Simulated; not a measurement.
**CH5Cl2GeN: a spread of methods and bases**

Aim: run CH5Cl2GeN under a spread of inputs, and see what each costs and gives.

Program: an electronic-structure code, Gaussian basis. Level of theory: the settings change from run to run. These are calculated values, not measurements.

## Step 1: The geometry

An earlier PBE0-D4 in a triple-zeta def2 set relaxation fixed the geometry.

SMILES `C[NH][GeH]([Cl])[Cl]`, 10 atoms, charge 0, spin multiplicity 1.

Atoms are counted from 1 here; the program's logs count them from 0.

Bond lengths: C1–N2 1.454 Å, C1–H6 1.097 Å, C1–H7 1.093 Å, C1–H8 1.093 Å, N2–Ge3 1.807 Å, N2–H9 1.011 Å, Ge3–Cl4 2.160 Å, Ge3–Cl5 2.136 Å, Ge3–H10 1.527 Å. Angles: N2–C1–H6 114.0°, N2–C1–H7 109.7°, N2–C1–H8 109.7°, H6–C1–H7 108.5°, H6–C1–H8 107.7°, H7–C1–H8 107.0°, C1–N2–Ge3 119.1°, C1–N2–H9 113.0°, Ge3–N2–H9 112.9°, N2–Ge3–Cl4 112.7°, N2–Ge3–Cl5 106.4°, N2–Ge3–H10 112.3°, Cl4–Ge3–Cl5 107.5°, Cl4–Ge3–H10 106.8°, Cl5–Ge3–H10 111.2°.

## Step 2: wB97X/ANO-RCC-VTZP

Set apart from the defaults: charge +1, multiplicity 2, high accuracy.

The input, in.yaml:

```yaml
crystal:
  periodic: [false, false, false]
  atoms:
    - {symbol: C, position_ang: [-0.501555, -1.179308, 0.715939]}
    - {symbol: N, position_ang: [0.251272, 0.064179, 0.713540]}
    - {symbol: Ge, position_ang: [0.605054, 0.873717, -0.862631]}
    - {symbol: Cl, position_ang: [-1.179535, 1.271383, -2.013010]}
    - {symbol: Cl, position_ang: [1.492548, 2.756885, -0.385755]}
    - {symbol: H, position_ang: [-1.566007, -1.057244, 0.482489]}
    - {symbol: H, position_ang: [-0.414235, -1.660890, 1.692826]}
    - {symbol: H, position_ang: [-0.076621, -1.868564, -0.018440]}
    - {symbol: H, position_ang: [-0.052564, 0.710608, 1.428378]}
    - {symbol: H, position_ang: [1.524745, 0.038032, -1.750436]}
basis:
  gaussian: {orbitals: ANO-RCC-VTZP}
total_charge: 1
magnetization: {spin_polarized: true, initial_magnetization: 1}
hamiltonian: {xc: {name: wB97X}}
accuracy: high
```

On the command line:

```
$ dft run in.yaml --threads 4 --pin off --events-out ev --progress --plain --max-ram 10444MiB
```

Standard output:

```text
Functional definition: wB97X
  name "wB97X"
  cite "Chai & Head-Gordon, J. Chem. Phys. 128, 084106 (2008) doi:10.1063/1.2834918"
  cite "Becke, J. Chem. Phys. 107, 8554 (1997) doi:10.1063/1.475007"
  parameter omega = 0.3/bohr
  parameter cx = 0.157706
  parameter cx1 = 0.726479
  parameter cx2 = 1.04760
  parameter cx3 = -5.70635
  parameter cx4 = 13.2794
  parameter css1 = -4.33879
  parameter css2 = 18.2308
  parameter css3 = -31.7430
  parameter css4 = 17.2901
  parameter cos1 = 2.37031
  parameter cos2 = -11.3995
  parameter cos3 = 6.58405
  parameter cos4 = -3.78132
  # The coefficients of nought are those of the uniform gas.
  exchange = spin_sum(e_x_unif_sr(omega)*poly(b97_u_x, 1 - cx, cx1, cx2, cx3, cx4)) + cx*exact_x_sr(omega)
      + exact_x_lr(omega)
  correlation = spin_sum(e_c_pw_same_spin*poly(b97_u_same, 1, css1, css2, css3, css4))
      + integral(e_c_pw_opposite_spin*poly(b97_u_opposite, 1, cos1, cos2, cos3, cos4))
4552 factors; integrals over basis functions are off by at most 4.3e-9 eV
702 factors; integrals over basis functions are off by at most 1.5e-9 eV
mean field evaluation 1: about -84829.4994 eV, gradient 4.7e1 eV
mean field evaluation 2: about -84819.6850 eV, gradient 6.8e1 eV
mean field evaluation 4: about -84839.7256 eV, gradient 7.7e0 eV
mean field evaluation 8: about -84840.7245 eV, gradient 1.0e0 eV
mean field evaluation 16: about -84840.9085 eV, gradient 2.1e-2 eV
mean field evaluation 32: about -84840.9086 eV, gradient 4.5e-6 eV
mean field -84840.90856745 eV, -3117.8458826204 hartree, gradient 8.0e-8 eV, S^2 0.756239; 0 other end points of the search recorded, 0 dependent functions left out
reference -84840.90855988 eV, -3117.8458823424 hartree; 42, 41 occupied and 199, 200 virtual orbitals, 4552 factors
Total energy: -84840.90855988 eV, -3117.8458823424 hartree
Relativity: scalar
```

Run time: 6.4 min. Hardware: 4 threads of Arm Neoverse N1, shared host; peak memory 3.8 GiB.

⟨S²⟩ 0.756.

## Step 3: wB97X/def2-mTZVPP

Options: atoms shaken by 0.08 Å, finite nuclei.

The input, in.yaml:

```yaml
crystal:
  periodic: [false, false, false]
  atoms:
    - {symbol: C, position_ang: [-0.509553, -1.209909, 0.632366]}
    - {symbol: N, position_ang: [0.279029, -0.033586, 0.836171]}
    - {symbol: Ge, position_ang: [0.556325, 0.765538, -0.743704]}
    - {symbol: Cl, position_ang: [-1.144144, 1.450561, -1.959792]}
    - {symbol: Cl, position_ang: [1.541395, 2.666598, -0.264174]}
    - {symbol: H, position_ang: [-1.805299, -1.095338, 0.522076]}
    - {symbol: H, position_ang: [-0.476341, -1.751725, 1.733758]}
    - {symbol: H, position_ang: [-0.018090, -1.948258, -0.051283]}
    - {symbol: H, position_ang: [0.017538, 0.873658, 1.452529]}
    - {symbol: H, position_ang: [1.580727, -0.070926, -1.733518]}
basis:
  gaussian: {orbitals: def2-mTZVPP, nuclear_model: gaussian}
hamiltonian: {xc: {name: wB97X}}
output: {forces: true}
```

The command is unchanged.

Standard output:

```text
Functional definition: wB97X
  name "wB97X"
  cite "Chai & Head-Gordon, J. Chem. Phys. 128, 084106 (2008) doi:10.1063/1.2834918"
  cite "Becke, J. Chem. Phys. 107, 8554 (1997) doi:10.1063/1.475007"
  parameter omega = 0.3/bohr
  parameter cx = 0.157706
  parameter cx1 = 0.726479
  parameter cx2 = 1.04760
  parameter cx3 = -5.70635
  parameter cx4 = 13.2794
  parameter css1 = -4.33879
  parameter css2 = 18.2308
  parameter css3 = -31.7430
  parameter css4 = 17.2901
  parameter cos1 = 2.37031
  parameter cos2 = -11.3995
  parameter cos3 = 6.58405
  parameter cos4 = -3.78132
  # The coefficients of nought are those of the uniform gas.
  exchange = spin_sum(e_x_unif_sr(omega)*poly(b97_u_x, 1 - cx, cx1, cx2, cx3, cx4)) + cx*exact_x_sr(omega)
      + exact_x_lr(omega)
  correlation = spin_sum(e_c_pw_same_spin*poly(b97_u_same, 1, css1, css2, css3, css4))
      + integral(e_c_pw_opposite_spin*poly(b97_u_opposite, 1, cos1, cos2, cos3, cos4))
1451 factors; integrals over basis functions are off by at most 1.3e-3 eV
356 factors; integrals over basis functions are off by at most 9.2e-6 eV
mean field evaluation 1: about -84170.2068 eV, gradient 4.8e1 eV
mean field evaluation 2: about -84169.7694 eV, gradient 5.3e1 eV
mean field evaluation 4: about -84174.5887 eV, gradient 1.6e0 eV
mean field evaluation 8: about -84174.6459 eV, gradient 2.2e-1 eV
mean field evaluation 16: about -84174.6460 eV, gradient 4.0e-4 eV
mean field -84174.64603551 eV, -3093.3611861806 hartree, gradient 2.7e-5 eV, S^2 0.000000; 0 other end points of the search recorded, 0 dependent functions left out
the calculation of the forces begins
reference -84174.64600611 eV, -3093.3611851003 hartree; 42, 42 occupied and 116, 116 virtual orbitals, 1451 factors
Total energy: -84174.64600611 eV, -3093.3611851003 hartree
Atom 0 at    -0.509553    -1.209909     0.632366 Å, force    -3.903837    -2.277645     4.827970 eV/Å
Atom 1 at     0.279029    -0.033586     0.836171 Å, force    -0.118912     3.783490     0.205982 eV/Å
Atom 2 at     0.556325     0.765538    -0.743704 Å, force     2.031242     0.757512    -2.420923 eV/Å
Atom 3 at    -1.144144     1.450561    -1.959792 Å, force     0.344683    -0.485450     0.492208 eV/Å
Atom 4 at     1.541395     2.666598    -0.264174 Å, force    -0.227741    -0.533875    -0.008127 eV/Å
Atom 5 at    -1.805299    -1.095338     0.522076 Å, force     4.005461    -0.159875    -0.406087 eV/Å
Atom 6 at    -0.476341    -1.751725     1.733758 Å, force    -0.164695     0.837500    -2.801610 eV/Å
Atom 7 at    -0.018090    -1.948258    -0.051283 Å, force    -0.658393     0.946426     0.208097 eV/Å
Atom 8 at     0.017538     0.873658     1.452529 Å, force    -0.016636    -3.663514    -1.135383 eV/Å
Atom 9 at     1.580727    -0.070926    -1.733518 Å, force    -1.291172     0.795432     1.037873 eV/Å
Dipole moment:    -0.106854    -0.548924     0.287971 e Å
```

Run time: 12 s. Hardware: 4 threads of Arm Neoverse N1, shared host; peak memory 0.58 GiB.

Largest force 6.613 eV/Å, dipole 3.02 D.

## Step 4: PBE0/6-31G

Options: charge +1, multiplicity 2, D4 dispersion.

The input, in.yaml:

```yaml
crystal:
  periodic: [false, false, false]
  atoms:
    - {symbol: C, position_ang: [-0.501555, -1.179308, 0.715939]}
    - {symbol: N, position_ang: [0.251272, 0.064179, 0.713540]}
    - {symbol: Ge, position_ang: [0.605054, 0.873717, -0.862631]}
    - {symbol: Cl, position_ang: [-1.179535, 1.271383, -2.013010]}
    - {symbol: Cl, position_ang: [1.492548, 2.756885, -0.385755]}
    - {symbol: H, position_ang: [-1.566007, -1.057244, 0.482489]}
    - {symbol: H, position_ang: [-0.414235, -1.660890, 1.692826]}
    - {symbol: H, position_ang: [-0.076621, -1.868564, -0.018440]}
    - {symbol: H, position_ang: [-0.052564, 0.710608, 1.428378]}
    - {symbol: H, position_ang: [1.524745, 0.038032, -1.750436]}
basis:
  gaussian: {orbitals: 6-31G}
total_charge: 1
magnetization: {spin_polarized: true, initial_magnetization: 1}
hamiltonian: {xc: {name: PBE0}, dispersion: d4}
output: {forces: true}
```

The command is unchanged.

Standard output:

```text
Functional definition: PBE0
  name "PBE0"
  cite "Adamo & Barone, J. Chem. Phys. 110, 6158 (1999) doi:10.1063/1.478522"
  cite "Perdew, Burke & Ernzerhof, Phys. Rev. Lett. 77, 3865 (1996) doi:10.1103/PhysRevLett.77.3865"
  parent pbe
  parameter a = 0.25
  parameter kappa = 0.804
  parameter beta = 0.06672455060314922
  exchange = (1 - a)*pbe_x(kappa = kappa, mu = beta*pi^2/3) + a*exact_x
  correlation = pbe_c(beta = beta)
954 factors; integrals over basis functions are off by at most 3.1e-4 eV
mean field evaluation 1: about -84122.0576 eV, gradient 4.7e1 eV
mean field evaluation 2: about -84079.1162 eV, gradient 9.1e1 eV
mean field evaluation 4: about -84131.4798 eV, gradient 2.1e1 eV
mean field evaluation 8: about -84134.1001 eV, gradient 2.9e-1 eV
mean field evaluation 16: about -84134.2290 eV, gradient 5.5e-3 eV
mean field evaluation 32: about -84132.6879 eV, gradient 1.1e1 eV
mean field -84134.22899774 eV, -3091.8758874382 hartree, gradient 4.3e-5 eV, S^2 0.755341; 4 other end points of the search recorded, 0 dependent functions left out
the calculation of the forces begins
reference -84134.22902620 eV, -3091.8758884842 hartree; 42, 41 occupied and 41, 42 virtual orbitals, 954 factors
Total energy: -84134.43776581 eV, -3091.8835595235 hartree
Atom 0 at    -0.501555    -1.179308     0.715939 Å, force     1.554776    -0.814186     0.205539 eV/Å
Atom 1 at     0.251272     0.064179     0.713540 Å, force    -2.957339    -1.191223     0.910125 eV/Å
Atom 2 at     0.605054     0.873717    -0.862631 Å, force     2.180465     0.742597    -3.320971 eV/Å
Atom 3 at    -1.179535     1.271383    -2.013010 Å, force    -0.880918    -0.111303     0.030599 eV/Å
Atom 4 at     1.492548     2.756885    -0.385755 Å, force     0.333180     0.718981     0.498125 eV/Å
Atom 5 at    -1.566007    -1.057244     0.482489 Å, force    -0.256782     0.402726     0.083147 eV/Å
Atom 6 at    -0.414235    -1.660890     1.692826 Å, force    -0.234768     0.089330     0.259276 eV/Å
Atom 7 at    -0.076621    -1.868564    -0.018440 Å, force    -0.078763     0.056134    -0.162730 eV/Å
Atom 8 at    -0.052564     0.710608     1.428378 Å, force     0.418485     0.298324     1.203986 eV/Å
Atom 9 at     1.524745     0.038032    -1.750436 Å, force    -0.078337    -0.191382     0.292904 eV/Å
Dipole moment:    -0.269855    -1.371491     1.040109 e Å
```

Wall time 6 s (4 threads of Arm Neoverse N1, shared host); peak memory 0.3 GiB.

Largest force 4.042 eV/Å, ⟨S²⟩ 0.755.

## Step 5: CAM-B3LYP/cc-pVDZ

This run has atoms shaken by 0.03 Å.

The input, in.yaml:

```yaml
crystal:
  periodic: [false, false, false]
  atoms:
    - {symbol: C, position_ang: [-0.505033, -1.107658, 0.722670]}
    - {symbol: N, position_ang: [0.236323, 0.114689, 0.680158]}
    - {symbol: Ge, position_ang: [0.601680, 0.881893, -0.854124]}
    - {symbol: Cl, position_ang: [-1.221964, 1.300237, -2.057036]}
    - {symbol: Cl, position_ang: [1.490953, 2.730075, -0.418238]}
    - {symbol: H, position_ang: [-1.615459, -1.019193, 0.483295]}
    - {symbol: H, position_ang: [-0.334573, -1.673250, 1.710744]}
    - {symbol: H, position_ang: [-0.068872, -1.857826, -0.040881]}
    - {symbol: H, position_ang: [-0.097517, 0.719102, 1.477396]}
    - {symbol: H, position_ang: [1.571884, 0.015921, -1.739032]}
basis:
  gaussian: {orbitals: cc-pVDZ}
hamiltonian: {xc: {name: CAM-B3LYP}}
```

Launched as before.

Standard output:

```text
Functional definition: CAM-B3LYP
  name "CAM-B3LYP"
  cite "Yanai, Tew & Handy, Chem. Phys. Lett. 393, 51 (2004) doi:10.1016/j.cplett.2004.06.011"
  cite "Iikura, Tsuneda, Yanai & Hirao, J. Chem. Phys. 115, 3540 (2001) doi:10.1063/1.1383587"
  cite "Becke, Phys. Rev. A 38, 3098 (1988) doi:10.1103/PhysRevA.38.3098"
  cite "Lee, Yang & Parr, Phys. Rev. B 37, 785 (1988) doi:10.1103/PhysRevB.37.785"
  cite "Vosko, Wilk & Nusair, Can. J. Phys. 58, 1200 (1980) doi:10.1139/p80-159"
  parameter alpha = 0.19
  parameter beta = 0.46
  parameter omega = 0.33/bohr
  parameter ac = 0.81
  # Exact exchange under (alpha + beta erf(omega r))/r, Becke's under what is left of 1/r.
  exchange = (1 - alpha - beta)*b88_x + beta*b88_x_sr(omega) + alpha*exact_x + beta*exact_x_lr(omega)
  correlation = (1 - ac)*vwn5_c + ac*lyp_c
1199 factors; integrals over basis functions are off by at most 1.3e-3 eV
364 factors; integrals over basis functions are off by at most 7.2e-6 eV
mean field evaluation 1: about -84171.6982 eV, gradient 4.6e1 eV
mean field evaluation 2: about -84169.9067 eV, gradient 5.4e1 eV
mean field evaluation 4: about -84176.2264 eV, gradient 1.9e0 eV
mean field evaluation 8: about -84176.3305 eV, gradient 1.5e-1 eV
mean field evaluation 16: about -84176.3306 eV, gradient 3.5e-5 eV
mean field -84176.33059179 eV, -3093.4230924823 hartree, gradient 3.5e-5 eV, S^2 0.000000; 0 other end points of the search recorded, 0 dependent functions left out
reference -84176.33071904 eV, -3093.4230971584 hartree; 42, 42 occupied and 74, 74 virtual orbitals, 1199 factors
Total energy: -84176.33071904 eV, -3093.4230971584 hartree
```

Wall time 3.5 s (4 threads of Arm Neoverse N1, shared host); peak memory 0.36 GiB.

## Step 6: RPA/cc-pVTZ

Set apart from the defaults: a point charge of -1.00 e beside it.

The input, in.yaml:

```yaml
crystal:
  periodic: [false, false, false]
  atoms:
    - {symbol: C, position_ang: [-0.501555, -1.179308, 0.715939]}
    - {symbol: N, position_ang: [0.251272, 0.064179, 0.713540]}
    - {symbol: Ge, position_ang: [0.605054, 0.873717, -0.862631]}
    - {symbol: Cl, position_ang: [-1.179535, 1.271383, -2.013010]}
    - {symbol: Cl, position_ang: [1.492548, 2.756885, -0.385755]}
    - {symbol: H, position_ang: [-1.566007, -1.057244, 0.482489]}
    - {symbol: H, position_ang: [-0.414235, -1.660890, 1.692826]}
    - {symbol: H, position_ang: [-0.076621, -1.868564, -0.018440]}
    - {symbol: H, position_ang: [-0.052564, 0.710608, 1.428378]}
    - {symbol: H, position_ang: [1.524745, 0.038032, -1.750436]}
basis:
  gaussian: {orbitals: cc-pVTZ, point_charges: [{charge: -1.00, position_ang: [4.265, -0.234, 0.061]}]}
hamiltonian: {xc: {name: HF}}
correlation: {method: rpa}
```

Same command.

Standard output:

```text
Functional definition: HF
  name "HF"
  cite "Fock, Z. Phys. 61, 126 (1930) doi:10.1007/BF01340294"
  parent pbe
  exchange = exact_x
  correlation = 0
1421 factors; integrals over basis functions are off by at most 1.1e-3 eV
mean field evaluation 1: about -84075.1714 eV, gradient 3.5e1 eV
mean field evaluation 2: about -84075.3421 eV, gradient 3.5e1 eV
mean field evaluation 4: about -84078.3262 eV, gradient 3.7e0 eV
mean field evaluation 8: about -84078.3756 eV, gradient 2.6e-1 eV
mean field -84078.37594696 eV, -3089.8233256807 hartree, gradient 2.9e-6 eV, S^2 0.000000; 0 other end points of the search recorded, 0 dependent functions left out
21 core orbitals not correlated: weight in the atoms' cores, before any rotation towards them, 1.000 or more for the frozen orbitals, at most 0.000 for the correlated occupied ones
reference -84078.37594696 eV, -3089.8233256807 hartree; 21, 21 occupied and 199, 199 virtual orbitals, 1421 factors
Total energy: -84109.02569622 eV, -3090.9496831910 hartree
```

Wall time 8.5 s (4 threads of Arm Neoverse N1, shared host); peak memory 0.65 GiB.

## Step 7: BLYP/def2-mTZVPP

Options: charge -1, multiplicity 2.

Edit in.yaml of step 6 so:

```diff
@@ -14,4 +14,6 @@
 basis:
-  gaussian: {orbitals: cc-pVTZ, point_charges: [{charge: -1.00, position_ang: [4.265, -0.234, 0.061]}]}
-hamiltonian: {xc: {name: HF}}
-correlation: {method: rpa}
+  gaussian: {orbitals: def2-mTZVPP}
+total_charge: -1
+magnetization: {spin_polarized: true, initial_magnetization: 1}
+hamiltonian: {xc: {name: BLYP}}
+output: {forces: true}
```

The command is unchanged.

Standard output:

```text
Functional definition: BLYP
  name "BLYP"
  cite "Becke, Phys. Rev. A 38, 3098 (1988) doi:10.1103/PhysRevA.38.3098"
  cite "Lee, Yang & Parr, Phys. Rev. B 37, 785 (1988) doi:10.1103/PhysRevB.37.785"
  parameter beta = 0.0042
  parameter a = 0.04918
  parameter b = 0.132
  parameter c = 0.2533
  parameter d = 0.349
  exchange = b88_x(beta = beta)
  correlation = lyp_c(a = a, b = b, c = c, d = d)
1495 factors; their error is unknown
mean field evaluation 1: about -84167.1166 eV, gradient 4.5e1 eV
mean field evaluation 2: about -84126.8285 eV, gradient 9.9e1 eV
mean field evaluation 4: about -84174.0791 eV, gradient 1.0e1 eV
mean field evaluation 8: about -84174.6528 eV, gradient 3.0e-1 eV
mean field evaluation 16: about -84174.6317 eV, gradient 2.1e-3 eV
mean field evaluation 32: about -84174.4022 eV, gradient 1.8e0 eV
mean field -84174.63165413 eV, -3093.3606576746 hartree, gradient 8.4e-6 eV, S^2 0.750888; 5 other end points of the search recorded, 0 dependent functions left out
the calculation of the forces begins
reference -84174.63199605 eV, -3093.3606702401 hartree; 43, 42 occupied and 115, 116 virtual orbitals, 1495 factors
Total energy: -84174.63199605 eV, -3093.3606702401 hartree
Atom 0 at    -0.501555    -1.179308     0.715939 Å, force     0.020742    -0.213148     0.400151 eV/Å
Atom 1 at     0.251272     0.064179     0.713540 Å, force     0.283926    -1.754021     1.789133 eV/Å
Atom 2 at     0.605054     0.873717    -0.862631 Å, force     0.571143    -0.530071    -0.692134 eV/Å
Atom 3 at    -1.179535     1.271383    -2.013010 Å, force    -3.767633     0.200492    -2.501777 eV/Å
Atom 4 at     1.492548     2.756885    -0.385755 Å, force     2.566044     4.160842     1.344275 eV/Å
Atom 5 at    -1.566007    -1.057244     0.482489 Å, force    -0.383343    -0.041677    -0.101274 eV/Å
Atom 6 at    -0.414235    -1.660890     1.692826 Å, force    -0.140344    -0.410304     0.365809 eV/Å
Atom 7 at    -0.076621    -1.868564    -0.018440 Å, force     0.072639    -0.141301    -0.170305 eV/Å
Atom 8 at    -0.052564     0.710608     1.428378 Å, force    -0.231632     0.300663     0.219850 eV/Å
Atom 9 at     1.524745     0.038032    -1.750436 Å, force     1.008457    -1.571475    -0.653728 eV/Å
Dipole moment:    -0.062296    -0.575937     0.367858 e Å
```

It took 8.5 s on 4 threads of Arm Neoverse N1, shared host; peak memory 0.31 GiB.

Largest force 5.070 eV/Å, ⟨S²⟩ 0.751.

## Step 8: r2SCAN/cc-pVTZ-DK

Options: density fitting with cc-pVTZ-jkfit, a point charge of 2.00 e beside it, the search for lower states set to off.

Edit in.yaml of step 7 so:

```diff
@@ -14,6 +14,5 @@
 basis:
-  gaussian: {orbitals: def2-mTZVPP}
-total_charge: -1
-magnetization: {spin_polarized: true, initial_magnetization: 1}
-hamiltonian: {xc: {name: BLYP}}
+  gaussian: {orbitals: cc-pVTZ-DK, fitting: {mean_field: cc-pVTZ-jkfit}, point_charges: [{charge: 2.00, position_ang: [5.408, 0.187, 0.759]}]}
+hamiltonian: {xc: {name: r2SCAN}}
+scf: {lower_state_search: off}
 output: {forces: true}
```

Launched as before.

Standard output:

```text
Functional definition: r2SCAN
  name "r2SCAN"
  cite "Furness, Kaplan, Ning, Perdew & Sun, J. Phys. Chem. Lett. 11, 8208 (2020) doi:10.1021/acs.jpclett.0c02405"
  cite "Furness, Kaplan, Ning, Perdew & Sun, J. Phys. Chem. Lett. 11, 9248 (2020) doi:10.1021/acs.jpclett.0c03077"
  parent r2scan
  parameter k0 = 0.174
  parameter k1 = 0.065
  parameter a1 = 4.9479
  exchange = r2scan_x(k0 = k0, k1 = k1, a1 = a1)
  correlation = r2scan_c
these checks for a lower state are left out or cut short: stability, starts, cluster_reference, orbital_swaps, neighbouring_geometries, increment
757 factors; integrals over basis functions are off by at most 7.0e-1 eV
mean field evaluation 1: about -84835.7782 eV, gradient 6.9e1 eV
mean field evaluation 2: about -84787.5750 eV, gradient 1.4e2 eV
mean field evaluation 4: about -84845.2757 eV, gradient 9.9e0 eV
mean field evaluation 8: about -84845.4706 eV, gradient 9.4e-2 eV
mean field evaluation 16: about -84845.4767 eV, gradient 8.9e-5 eV
mean field -84845.47673803 eV, -3118.0137597931 hartree, gradient 6.3e-6 eV, S^2 0.000000; 0 other end points of the search recorded, 0 dependent functions left out
the calculation of the forces begins
reference -84845.47674977 eV, -3118.0137602242 hartree; 42, 42 occupied and 199, 199 virtual orbitals, 757 factors
Total energy: -84845.47674977 eV, -3118.0137602242 hartree
Relativity: scalar
Atom 0 at    -0.501555    -1.179308     0.715939 Å, force    -0.335184    -0.478900    -0.056900 eV/Å
Atom 1 at     0.251272     0.064179     0.713540 Å, force     0.893595     0.266572     0.135438 eV/Å
Atom 2 at     0.605054     0.873717    -0.862631 Å, force    -1.320847    -0.196499    -0.536423 eV/Å
Atom 3 at    -1.179535     1.271383    -2.013010 Å, force     0.471729    -0.075196     0.217172 eV/Å
Atom 4 at     1.492548     2.756885    -0.385755 Å, force     0.516484     0.131098     0.177388 eV/Å
Atom 5 at    -1.566007    -1.057244     0.482489 Å, force     0.119247     0.027419     0.024311 eV/Å
Atom 6 at    -0.414235    -1.660890     1.692826 Å, force    -0.030826     0.046051    -0.027608 eV/Å
Atom 7 at    -0.076621    -1.868564    -0.018440 Å, force    -0.041982     0.015050    -0.017311 eV/Å
Atom 8 at    -0.052564     0.710608     1.428378 Å, force    -0.170679     0.105899    -0.007198 eV/Å
Atom 9 at     1.524745     0.038032    -1.750436 Å, force     0.149768     0.025213     0.133099 eV/Å
Dipole moment:    -0.620526    -0.396517     0.133956 e Å
Checks for a lower state left out: stability, starts, cluster_reference, orbital_swaps, neighbouring_geometries, increment
```

Wall time 6.5 s (4 threads of Arm Neoverse N1, shared host); peak memory 0.37 GiB.

Largest force 1.439 eV/Å, dipole 3.60 D.

(Part 1 of 2 ends here.)
